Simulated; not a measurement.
# RbCaBr3 (Pm-3m): relaxations under a series of pressures in Python

How does RbCaBr3 (Pm-3m) give way under pressure? Aim: relaxations under a series of pressures, for RbCaBr3 (Pm-3m), run from a script.

All numbers are computed with an electronic-structure code, driven from Python. Level of theory: DFT LDA, plane waves, PAW.

## (1) The system

Symmetry: Pm-3m, No. 221, cubic system. The conventional cell has a = 5.737 Å, b = 5.737 Å, c = 5.737 Å, α = 90.00°, β = 90.00°, γ = 90.00°. Rb (site symmetry m-3m) is surrounded by 12 Br at 4.06 Å. Ca (site symmetry m-3m) has 6 Br at 2.87 Å as nearest neighbours. Br (site symmetry 4/mmm) has 2 Ca at 2.87 Å and 4 Rb at 4.06 Å as nearest neighbours.

The script holds or builds the structure itself.

## (2) The script

run_compress.py reads:

```python
"""Volume and enthalpy of RbCaBr3 against pressure."""

import warnings

import dft as az
import numpy as np

def edges_and_angles(cell):
    cell = np.asarray(cell)
    a, b, c = np.linalg.norm(cell, axis=1)
    cosines = cell[1] @ cell[2] / (b * c), cell[0] @ cell[2] / (a * c), cell[0] @ cell[1] / (a * b)
    return (a, b, c, *np.degrees(np.arccos(cosines)))


def main() -> None:
    warnings.simplefilter("ignore", az.DeckWarning)

    lattice = az.Lattice.of(
        (5.73669, 0.0, 0.0),
        (0.0, 5.73669, 0.0),
        (0.0, 0.0, 5.73669),
    )
    sites = [
        ("Rb", (0.5, 0.5, 0.5)),
        ("Ca", (0.0, 0.0, 0.0)),
        ("Br", (0.5, 0.0, 0.0)),
        ("Br", (0.0, 0.5, 0.0)),
        ("Br", (0.0, 0.0, 0.5)),
    ]
    system = az.Crystal(lattice=lattice)
    for symbol, position in sites:
        system = system.atom(symbol, position)

    job = system.calculation()
    job = job.occupations(az.OccupationsMethod.FIXED)
    job = job.pseudopotentials("paw")
    job = job.functional("lda").kpoints(mesh=(4, 4, 4))

    # H = F + PV, with 1 GPa A^3 = 1/160.21766 eV
    rows = []
    for pressure in [-2, 0, 2, 5, 10]:
        done = job.relax(cell=True, pressure=pressure, force_tolerance=0.01).run(threads=1)
        cell = done.lattice.cell_ang
        n_atoms = len(done.lattice.sites)
        volume = abs(np.linalg.det(cell)) / n_atoms
        enthalpy = done.report["free_energy_ev"] / n_atoms + pressure * volume / 160.21766
        rows.append((pressure, volume, enthalpy, *edges_and_angles(cell)))
        print(f"{pressure} GPa done: {volume:.4f} A^3/atom")

    print(" P (GPa)  V (A^3/atom)  H (eV/atom)     a       b       c")
    for row in rows:
        print("{:8.1f} {:12.4f} {:14.5f} {:7.4f} {:7.4f} {:7.4f}".format(*row[:6]))
    p, v = np.array([row[0] for row in rows], float), np.array([row[1] for row in rows])
    print("mean bulk modulus between rows (GPa):", np.round(-np.diff(p) / np.diff(np.log(v)), 1))


if __name__ == "__main__":
    main()
```

## (3) What the engine is handed

The package turns the script's settings into the engine's input (first run):

```yaml
crystal:
  lattice:
    - [5.73669, 0.0, 0.0]
    - [0.0, 5.73669, 0.0]
    - [0.0, 0.0, 5.73669]
  atoms:
    - { symbol: Rb, position: [0.5, 0.5, 0.5] }
    - { symbol: Ca, position: [0.0, 0.0, 0.0] }
    - { symbol: Br, position: [0.5, 0.0, 0.0] }
    - { symbol: Br, position: [0.0, 0.5, 0.0] }
    - { symbol: Br, position: [0.0, 0.0, 0.5] }
kpoints:
  mp_grid:
    grid: [4, 4, 4]
hamiltonian:
  xc: lda
  pseudopotentials:
    kind: paw
scf:
  occupations:
    method: fixed
relax:
  f_tol: 0.01
  cell:
    p_target: -2.0
```

## (4) Running it

On the command line:

```console
python run_compress.py
```

Standard output:

```text
-2 GPa done: 36.6347 A^3/atom
0 GPa done: 33.4286 A^3/atom
2 GPa done: 31.2672 A^3/atom
5 GPa done: 29.0906 A^3/atom
10 GPa done: 26.6395 A^3/atom
 P (GPa)  V (A^3/atom)  H (eV/atom)     a       b       c
    -2.0      36.6347    -2607.35288  5.6792  5.6792  5.6792
     0.0      33.4286    -2606.91761  5.5084  5.5084  5.5084
     2.0      31.2672    -2606.51501  5.3871  5.3871  5.3871
     5.0      29.0906    -2605.95148  5.2591  5.2591  5.2591
    10.0      26.6395    -2605.08500  5.1070  5.1070  5.1070
mean bulk modulus between rows (GPa): [21.8 29.9 41.6 56.8]
```

Run time: 49 s. Hardware: 1 thread of Arm Neoverse V2, shared host; peak memory 0.43 GiB.

## (5) Run by run

The 5 runs, in the order started:

```
run  pressure asked (GPa)  energy from run 2 (meV/atom)  final volume (Å³/atom)  pressure (GPa)  gap on the mesh (eV)  SCF cycles in all  CPU time (s)
  1                    -2                         22.04                   36.63           -1.98                  3.73                 20           6.9
  2                     0                          0.00                   33.43           -0.05                  3.89                 27           8.7
  3                     2                         12.28                   31.27            1.99                  4.01                 32            10
  4                     5                         58.28                   29.09            4.97                  4.14                 33            10
  5                    10                        169.90                   26.64            9.99                  4.17                 36            12
```

## (6) Path of the relaxation of run 1

The steps of the relaxation:

| step | energy from step 1 (eV/cell) | largest force component (eV/Å) | pressure (GPa) | volume (Å³) |
| --- | --- | --- | --- | --- |
| 1 | 0.0000 | 0.0000 | -2.44 | 188.79 |
| 2 | -0.0323 | 0.0000 | -2.27 | 186.62 |
| 3 | -0.0784 | 0.0000 | -1.98 | 183.17 |
| 4 | -0.0778 | 0.0000 | -1.98 | 183.17 |

Step 1 is the start. Step 4 repeats the geometry before it on a plane-wave basis chosen anew for that cell, so its energy need not be comparable with the rows above.

«Before» is this run's own start.

|  | before | after | change |
| --- | --- | --- | --- |
| a (Å) | 5.737 | 5.679 | -1.0 % |
| b (Å) | 5.737 | 5.679 | -1.0 % |
| c (Å) | 5.737 | 5.679 | -1.0 % |
| volume (Å³/atom) | 37.76 | 36.63 | -3.0 % |
| shortest distance (Å) | 2.868 | 2.840 | -1.0 % |
| space group (0.01 Å) | Pm-3m | Pm-3m | same |

The run keeps the 48 symmetry operations of the start, so it could not have lowered the symmetry.

Under a set pressure the enthalpy E + pV is minimised, so E itself may rise.

## (7) Path of the relaxation of run 5

The steps of the relaxation:

```csv
step,E - E(step 1) (eV/cell),largest force component (eV/Å),pressure (GPa),volume (Å³)
1,0.0000,0.0000,-2.44,188.79
2,-0.1810,0.0000,0.74,162.51
3,0.3550,0.0000,7.44,138.78
4,0.7695,0.0000,10.90,131.46
5,0.6504,0.0000,9.95,133.30
6,0.6566,0.0000,10.00,133.20
7,0.6615,0.0000,9.99,133.20
```

Step 1 is the start. Step 7 repeats the geometry before it on a plane-wave basis chosen anew for that cell, so its energy need not be comparable with the rows above.

«Before» is this run's own start.

|  | before | after | change |
| --- | --- | --- | --- |
| a (Å) | 5.737 | 5.107 | -11.0 % |
| b (Å) | 5.737 | 5.107 | -11.0 % |
| c (Å) | 5.737 | 5.107 | -11.0 % |
| volume (Å³/atom) | 37.76 | 26.64 | -29.4 % |
| shortest distance (Å) | 2.868 | 2.553 | -11.0 % |
| space group (0.01 Å) | Pm-3m | Pm-3m | same |

Forces and stress were held to the start's 48 operations: a distortion of lower symmetry was not tested.

Under a set pressure the enthalpy E + pV is minimised, so E itself may rise.

## (8) Summary of results

| quantity | value |
| --- | --- |
| bulk modulus between neighbouring pressures | 21.8 to 56.8 GPa |
| runs compared | 5 |
| range of energy | 169.90 meV/atom |

**Reading.** The crystal stiffens as it is compressed. The volume falls from 36.63 Å³ an atom at -2 GPa to 26.64 at 10 GPa, by 27.3 %. Between -2 and 0 GPa, -V dP/dV is about 22 GPa, a mean over that step. In run 1, the volume shrank by 3.0 % over 2 moves under the -2 GPa asked, and the space group stayed Pm-3m. In run 5, over 5 moves the cell shrank by 29.4 % in volume under the 10 GPa asked, and the space group stayed Pm-3m. What to keep in mind:
- At a fixed pressure a relaxation lowers the enthalpy F + PV, while F alone can rise.
- The structure comes from a database of computed cells and needn't be a stable or known phase.
- Symmetry holds the cell in this phase, so another phase that may be stable under pressure is not reached.
